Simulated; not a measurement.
# ScHg: convergence with smearing width

Input of the first run (smearing width 0.3 eV); the others differ in this setting and in those tied to it:

input.yaml

```yaml
crystal:
  lattice:
    - [3.48, 0.0, 0.0]
    - [0.0, 3.48, 0.0]
    - [0.0, 0.0, 3.48]
  atoms:
    - { symbol: Hg, position: [0.0, 0.0, 0.0] }
    - { symbol: Sc, position: [0.5, 0.5, 0.5] }
hamiltonian:
  xc: pbesol
  pseudopotentials: { kind: paw, source: jth, xc_functional: pbe }
kpoints:
  mp_grid: { grid: [7, 7, 7] }
scf:
  occupations: { method: gaussian, width: 0.3 }
output:
  forces: true
  stress: true
  eigenvalues: true
```

Potentials or basis: JTH PAW.

Command:

```sh
$ dft run input.yaml --threads 2 --pin off --max-ram 5632MiB --backend cpu --events-out ev --progress --plain --runs-dir out
```

Hardware: 2 threads of Arm Neoverse V1, on a shared host.

The values tried are 0.3 eV, 0.2 eV, 0.15 eV, 0.1 eV, 0.05 eV, 0.025 eV, 0.01 eV, 0.005 eV, loosest first. From which on does the pressure stay within 0.1 GPa of the tightest run that finished?

From 0.15 eV on.

```csv
smearing width,"energy less the tightest run, at zero smearing (meV/atom)",pressure (GPa),SCF cycles,CPU time (s),peak memory (GiB)
0.3 eV,0.36,-0.94,8,4.7,0.42
0.2 eV,0.48,-0.99,8,4.7,0.42
0.15 eV,-0.09,-1.02,8,4.8,0.42
0.1 eV,-0.75,-1.04,8,4.8,0.42
0.05 eV,-0.51,-1.05,8,5,0.42
0.025 eV,-0.21,-1.06,8,4.8,0.41
0.01 eV,-0.05,-1.08,8,4.9,0.42
0.005 eV,0.00,-1.10,8,5,0.42
```

Against the tightest run, the energy stays within 1 meV/atom from 0.3 eV on. Narrower smearing needs a denser k mesh, so at a fixed mesh the narrowest width isn't the most accurate. The tightest run that finished is the yardstick and may itself not be fully converged.

The run has no spin-orbit coupling, so splittings on Hg are missing.
